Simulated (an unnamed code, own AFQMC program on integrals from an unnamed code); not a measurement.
# Ge₂H₆ (singlet): AFQMC on the coupled-cluster ladder, cc-pVDZ

Aim: compute Ge₂H₆ (singlet) with auxiliary-field quantum Monte Carlo on the same integrals as coupled cluster, and set the energies side by side.

Program: unnamed code, Gaussian basis, and an in-house AFQMC program on its integrals; all values are calculated. Level of theory: cc-pVDZ, frozen cores. These are calculated values, not measurements.

The runs, in order: PBE (unrestricted); r2SCAN (unrestricted); PBE0 (unrestricted); B3LYP (unrestricted); wB97M-V (unrestricted); B2PLYP (unrestricted); CCSD(T) on RHF; CCSDT(Q) on RHF; CCSD(T) on RHF; Phaseless AFQMC, CISD trial on RHF; Phaseless AFQMC, single-determinant trial on RHF; Free-projection AFQMC, CISD trial on RHF; UHF.

### Step 1. The geometry

The geometry is a PBE0/def2-TZVP stationary point (not a proven minimum). No spin-orbit coupling is included. The filled d shell of Ge may be among the frozen orbitals whatever the setting's name suggests; the logs give the count.

8 atoms, charge 0, spin multiplicity 1.

Atoms are counted from 1 here; the program's logs count them from 0.

Bond lengths: Ge1–Ge2 2.422 Å, Ge1–H3 1.537 Å, Ge1–H4 1.537 Å, Ge1–H5 1.537 Å, Ge2–H6 1.537 Å, Ge2–H7 1.537 Å, Ge2–H8 1.537 Å. Angles: Ge2–Ge1–H3 110.4°, Ge2–Ge1–H4 110.4°, Ge2–Ge1–H5 110.4°, H3–Ge1–H4 108.6°, H3–Ge1–H5 108.6°, H4–Ge1–H5 108.6°, Ge1–Ge2–H6 110.4°, Ge1–Ge2–H7 110.4°, Ge1–Ge2–H8 110.4°, H6–Ge2–H7 108.6°, H6–Ge2–H8 108.6°, H7–Ge2–H8 108.6°.

Geometry (Å):

```xyz
8
Ge2H6
Ge   -1.2108   -0.0044    0.0000
Ge    1.2108    0.0044    0.0000
H    -1.7510    1.4350    0.0083
H    -1.7432   -0.7342    1.2440
H    -1.7432   -0.7197   -1.2524
H     1.7510   -1.4350   -0.0083
H     1.7432    0.7197    1.2524
H     1.7432    0.7342   -1.2440
```

### Step 2. PBE (unrestricted)

Input file in.yaml:

```yaml
crystal:
  periodic: [false, false, false]
  atoms:
    - {symbol: Ge, position_ang: [-1.210800, -0.004383, -0.000002]}
    - {symbol: Ge, position_ang: [1.210800, 0.004383, 0.000002]}
    - {symbol: H, position_ang: [-1.751017, 1.434975, 0.008335]}
    - {symbol: H, position_ang: [-1.743167, -0.734187, 1.244034]}
    - {symbol: H, position_ang: [-1.743215, -0.719746, -1.252377]}
    - {symbol: H, position_ang: [1.751017, -1.434975, -0.008335]}
    - {symbol: H, position_ang: [1.743215, 0.719746, 1.252377]}
    - {symbol: H, position_ang: [1.743167, 0.734187, -1.244034]}
basis:
  gaussian: {orbitals: cc-pVDZ}
magnetization: {spin_polarized: true, initial_magnetization: 0}
hamiltonian: {xc: {name: PBE}}
output: {orbitals: {seedname: orbitals}}
```

The run is started by

```console
dft run in.yaml --threads 1 --pin off --events-out ev --progress --plain --max-ram 1843MiB
```

The log of the run:

```text
Functional definition: PBE
  name "PBE"
  cite "Perdew, Burke & Ernzerhof, Phys. Rev. Lett. 77, 3865 (1996) doi:10.1103/PhysRevLett.77.3865"
  parent pbe
  parameter kappa = 0.804
  parameter beta = 0.06672455060314922
  exchange = pbe_x(kappa = kappa, mu = beta*pi^2/3)
  correlation = pbe_c(beta = beta)
1098 factors; their error is unknown
mean field evaluation 1: about -113113.7408 eV, gradient 1.1e1 eV
mean field evaluation 2: about -113114.4638 eV, gradient 4.4e0 eV
mean field evaluation 4: about -113114.5864 eV, gradient 7.4e-2 eV
mean field evaluation 8: about -113114.5749 eV, gradient 2.1e-3 eV
mean field -113114.57492433 eV, -4156.8839566565 hartree, gradient 3.1e-5 eV, S^2 0.000000; 0 other end points of the search recorded, 0 dependent functions left out
reference -113114.57496414 eV, -4156.8839581195 hartree; 35, 35 occupied and 49, 49 virtual orbitals, 1098 factors
Total energy: -113114.57496414 eV, -4156.8839581195 hartree
```

Wall time 3.2 s (1 thread of Arm Neoverse V1, shared host).

From the report: ⟨S²⟩ of the determinant 0.000 (pure singlet: 0.00).

### Step 3. r2SCAN (unrestricted)

Changes to in.yaml since step 2:

```diff
@@ -14,3 +14,2 @@
 magnetization: {spin_polarized: true, initial_magnetization: 0}
-hamiltonian: {xc: {name: PBE}}
-output: {orbitals: {seedname: orbitals}}
+hamiltonian: {xc: {name: r2SCAN}}
```

Launched as before.

The log of the run:

```text
Functional definition: r2SCAN
  name "r2SCAN"
  cite "Furness, Kaplan, Ning, Perdew & Sun, J. Phys. Chem. Lett. 11, 8208 (2020) doi:10.1021/acs.jpclett.0c02405"
  cite "Furness, Kaplan, Ning, Perdew & Sun, J. Phys. Chem. Lett. 11, 9248 (2020) doi:10.1021/acs.jpclett.0c03077"
  parent r2scan
  parameter k0 = 0.174
  parameter k1 = 0.065
  parameter a1 = 4.9479
  exchange = r2scan_x(k0 = k0, k1 = k1, a1 = a1)
  correlation = r2scan_c
1098 factors; their error is unknown
mean field evaluation 1: about -113131.1326 eV, gradient 8.0e0 eV
mean field evaluation 2: about -113131.5422 eV, gradient 2.4e0 eV
mean field evaluation 4: about -113131.5731 eV, gradient 9.3e-2 eV
mean field evaluation 8: about -113131.5671 eV, gradient 1.8e-4 eV
mean field -113131.56711302 eV, -4157.5084080733 hartree, gradient 2.9e-5 eV, S^2 0.000000; 0 other end points of the search recorded, 0 dependent functions left out
reference -113131.56712561 eV, -4157.5084085358 hartree; 35, 35 occupied and 49, 49 virtual orbitals, 1098 factors
Total energy: -113131.56712561 eV, -4157.5084085358 hartree
```

Run time: 8 s. Hardware: 1 thread of Arm Neoverse V1, shared host.

From the report: ⟨S²⟩ of the determinant 0.000 (pure singlet: 0.00).

### Step 4. PBE0 (unrestricted)

Changes to in.yaml since step 3:

```diff
@@ -14,2 +14,3 @@
 magnetization: {spin_polarized: true, initial_magnetization: 0}
-hamiltonian: {xc: {name: r2SCAN}}
+hamiltonian: {xc: {name: PBE0}}
+output: {orbitals: {seedname: orbitals}}
```

The command is unchanged.

The log of the run:

```text
Functional definition: PBE0
  name "PBE0"
  cite "Adamo & Barone, J. Chem. Phys. 110, 6158 (1999) doi:10.1063/1.478522"
  cite "Perdew, Burke & Ernzerhof, Phys. Rev. Lett. 77, 3865 (1996) doi:10.1103/PhysRevLett.77.3865"
  parent pbe
  parameter a = 0.25
  parameter kappa = 0.804
  parameter beta = 0.06672455060314922
  exchange = (1 - a)*pbe_x(kappa = kappa, mu = beta*pi^2/3) + a*exact_x
  correlation = pbe_c(beta = beta)
910 factors; integrals over basis functions are off by at most 8.7e-4 eV
mean field evaluation 1: about -113117.6630 eV, gradient 5.9e0 eV
mean field evaluation 2: about -113117.8631 eV, gradient 1.4e0 eV
mean field evaluation 4: about -113117.9054 eV, gradient 5.1e-1 eV
mean field evaluation 8: about -113117.9073 eV, gradient 1.4e-3 eV
mean field -113117.90727768 eV, -4157.0064183834 hartree, gradient 5.4e-6 eV, S^2 0.000000; 0 other end points of the search recorded, 0 dependent functions left out
reference -113117.90730767 eV, -4157.0064194853 hartree; 35, 35 occupied and 49, 49 virtual orbitals, 910 factors
Total energy: -113117.90730767 eV, -4157.0064194853 hartree
```

Run time: 5.5 s. Hardware: 1 thread of Arm Neoverse V1, shared host; peak memory 0.26 GiB.

From the report: ⟨S²⟩ of the determinant 0.000 (pure singlet: 0.00).

### Step 5. B3LYP (unrestricted)

Changes to in.yaml since step 4:

```diff
@@ -14,3 +14,2 @@
 magnetization: {spin_polarized: true, initial_magnetization: 0}
-hamiltonian: {xc: {name: PBE0}}
-output: {orbitals: {seedname: orbitals}}
+hamiltonian: {xc: {name: B3LYP}}
```

Same command.

The log of the run, shortened:

```text
Functional definition: B3LYP
  name "B3LYP"
  cite "Stephens, Devlin, Chabalowski & Frisch, J. Phys. Chem. 98, 11623 (1994) doi:10.1021/j100096a001"
  cite "Becke, Phys. Rev. A 38, 3098 (1988) doi:10.1103/PhysRevA.38.3098"
  cite "Lee, Yang & Parr, Phys. Rev. B 37, 785 (1988) doi:10.1103/PhysRevB.37.785"
  cite "Vosko, Wilk & Nusair, Can. J. Phys. 58, 1200 (1980) doi:10.1139/p80-159"
[...]
910 factors; integrals over basis functions are off by at most 8.7e-4 eV
[...]
mean field -113134.98906376 eV, -4157.6341624435 hartree, gradient 8.5e-5 eV, S^2 0.000000; 0 other end points of the search recorded, 0 dependent functions left out
reference -113134.98933885 eV, -4157.6341725527 hartree; 35, 35 occupied and 49, 49 virtual orbitals, 910 factors
Total energy: -113134.98933885 eV, -4157.6341725527 hartree
```

Run time: 5.5 s. Hardware: 1 thread of Arm Neoverse V1, shared host; peak memory 0.26 GiB.

From the report: ⟨S²⟩ of the determinant 0.000 (pure singlet: 0.00).

### Step 6. wB97M-V (unrestricted)

Changes to in.yaml since step 5:

```diff
@@ -14,2 +14,3 @@
 magnetization: {spin_polarized: true, initial_magnetization: 0}
-hamiltonian: {xc: {name: B3LYP}}
+hamiltonian: {xc: {name: wB97M-V}}
+output: {orbitals: {seedname: orbitals}}
```

The command is unchanged.

The log of the run, shortened:

```text
Functional definition: wB97M-V
  name "wB97M-V"
  cite "Mardirossian & Head-Gordon, J. Chem. Phys. 144, 214110 (2016) doi:10.1063/1.4952647"
  cite "Becke, J. Chem. Phys. 107, 8554 (1997) doi:10.1063/1.475007"
  cite "Vydrov & Van Voorhis, J. Chem. Phys. 133, 244103 (2010) doi:10.1063/1.3521275"
  # Of w^i u^j: cxij and so on, Table III.
[...]
  gx(w, u) = 1 - cx + cx01*u + cx10*w
  gss(w, u) = css00 + css04*u^4 + css10*w + css20*w^2 + css43*w^4*u^3
  gos(w, u) = cos00 + cos10*w + (cos20 + cos21*u)*w^2 + (cos60 + cos61*u)*w^6
[...]
      + integral(e_c_pw_mod_opposite_spin*gos(b97_w_opposite, b97_u_opposite)) + vv10(b, c)
910 factors; integrals over basis functions are off by at most 8.7e-4 eV
280 factors; integrals over basis functions are off by at most 3.0e-6 eV
[...]
mean field -113125.21700610 eV, -4157.2750459480 hartree, gradient 2.5e-5 eV, S^2 0.000000; 0 other end points of the search recorded, 0 dependent functions left out
reference -113125.21705056 eV, -4157.2750475818 hartree; 35, 35 occupied and 49, 49 virtual orbitals, 910 factors
Total energy: -113125.21705056 eV, -4157.2750475818 hartree
```

Wall time 20 s (1 thread of Arm Neoverse V1, shared host); peak memory 0.44 GiB.

From the report: ⟨S²⟩ of the determinant 0.000 (pure singlet: 0.00).

### Step 7. B2PLYP (unrestricted)

Changes to in.yaml since step 6:

```diff
@@ -14,3 +14,3 @@
 magnetization: {spin_polarized: true, initial_magnetization: 0}
-hamiltonian: {xc: {name: wB97M-V}}
-output: {orbitals: {seedname: orbitals}}
+hamiltonian: {xc: {name: B2PLYP}}
+correlation: {electrons: outside_noble_gas}
```

Same command.

The log of the run, shortened:

```text
Functional definition: B2PLYP
  name "B2PLYP"
  cite "Grimme, J. Chem. Phys. 124, 034108 (2006) doi:10.1063/1.2148954"
  cite "Becke, Phys. Rev. A 38, 3098 (1988) doi:10.1103/PhysRevA.38.3098"
  cite "Lee, Yang & Parr, Phys. Rev. B 37, 785 (1988) doi:10.1103/PhysRevB.37.785"
[...]
910 factors; integrals over basis functions are off by at most 8.7e-4 eV
[...]
mean field -113107.15053471 eV, -4156.6111153702 hartree, gradient 1.4e-6 eV, S^2 0.000000; 0 other end points of the search recorded, 0 dependent functions left out
28 core orbitals not correlated: weight in the atoms' cores, before any rotation towards them, 0.999 or more for the frozen orbitals, at most 0.001 for the correlated occupied ones
reference -113107.15071099 eV, -4156.6111218484 hartree; 7, 7 occupied and 49, 49 virtual orbitals, 910 factors
second order -6.96788843 eV of doubles, -0.00000000 eV of singles
Total energy: -113109.03204086 eV, -4156.6802594461 hartree
```

Wall time 6.5 s (1 thread of Arm Neoverse V1, shared host); peak memory 0.26 GiB.

From the report: ⟨S²⟩ of the determinant 0.000 (pure singlet: 0.00).

### Step 8. CCSD(T) on RHF

Changes to in.yaml since step 7:

```diff
@@ -13,4 +13,3 @@
   gaussian: {orbitals: cc-pVDZ}
-magnetization: {spin_polarized: true, initial_magnetization: 0}
-hamiltonian: {xc: {name: B2PLYP}}
-correlation: {electrons: outside_noble_gas}
+magnetization: {spin_polarized: false}
+correlation: {method: ccsd_t, electrons: outside_noble_gas, hamiltonian_folder: ham}
```

Same command.

The log of the run, shortened:

```text
Functional definition: HF
  name "HF"
  cite "Fock, Z. Phys. 61, 126 (1930) doi:10.1007/BF01340294"
  parent pbe
[...]
910 factors; integrals over basis functions are off by at most 8.7e-4 eV
[...]
mean field -113040.18374910 eV, -4154.1501313909 hartree, gradient 2.2e-6 eV, S^2 0.000000; 0 other end points of the search recorded, 0 dependent functions left out
28 core orbitals not correlated: weight in the atoms' cores, before any rotation towards them, 0.999 or more for the frozen orbitals, at most 0.000 for the correlated occupied ones
reference -113040.18374910 eV, -4154.1501313909 hartree; 7, 7 occupied and 49, 49 virtual orbitals, 910 factors
second order -5.58777741 eV of doubles, -0.00000000 eV of singles
cycle   1  -6.57242761 eV  change   -9.8e-1 eV  update   7.3e-2
[...]
cycle   8  -6.92731279 eV  change   -9.0e-6 eV  update   5.6e-6
perturbative correction -0.15278706 eV, -0.0056148210 hartree
Total energy: -113047.26384895 eV, -4154.4103202615 hartree
```

It took 2.7 s on 1 thread of Arm Neoverse V1, shared host.

From the report: correlation -7.0801 eV; T1 0.011; largest double amplitude 0.04.

This run also writes the integrals to the folder ham.

### Step 9. CCSDT(Q) on RHF

Changes to in.yaml since step 8:

```diff
@@ -14,2 +14,2 @@
 magnetization: {spin_polarized: false}
-correlation: {method: ccsd_t, electrons: outside_noble_gas, hamiltonian_folder: ham}
+correlation: {method: ccsdt_q, electrons: outside_noble_gas}
```

Launched as before.

The log of the run, shortened:

```text
Functional definition: HF
  name "HF"
  cite "Fock, Z. Phys. 61, 126 (1930) doi:10.1007/BF01340294"
  parent pbe
[...]
1695 factors; integrals over basis functions are off by at most 2.0e-7 eV
[...]
mean field -113040.18397605 eV, -4154.1501397310 hartree, gradient 8.9e-6 eV, S^2 0.000000; 0 other end points of the search recorded, 0 dependent functions left out
28 core orbitals not correlated: weight in the atoms' cores, before any rotation towards them, 0.999 or more for the frozen orbitals, at most 0.000 for the correlated occupied ones
reference -113040.18397605 eV, -4154.1501397310 hartree; 7, 7 occupied and 49, 49 virtual orbitals, 1695 factors
second order -5.58784123 eV of doubles, -0.00000000 eV of singles
cycle   1  -6.57242980 eV  change   -9.8e-1 eV  update   8.0e-2
[...]
cycle  11  -7.10969386 eV  change    1.1e-6 eV  update   1.2e-6
perturbative correction -0.00535494 eV, -0.0001967905 hartree
Total energy: -113047.29902485 eV, -4154.4116129517 hartree
```

It took 41 s on 1 thread of Arm Neoverse V1, shared host; peak memory 0.64 GiB.

From the report: correlation -7.1150 eV; T1 0.011; largest double amplitude 0.05.

(Continued in part 2 of 2.)
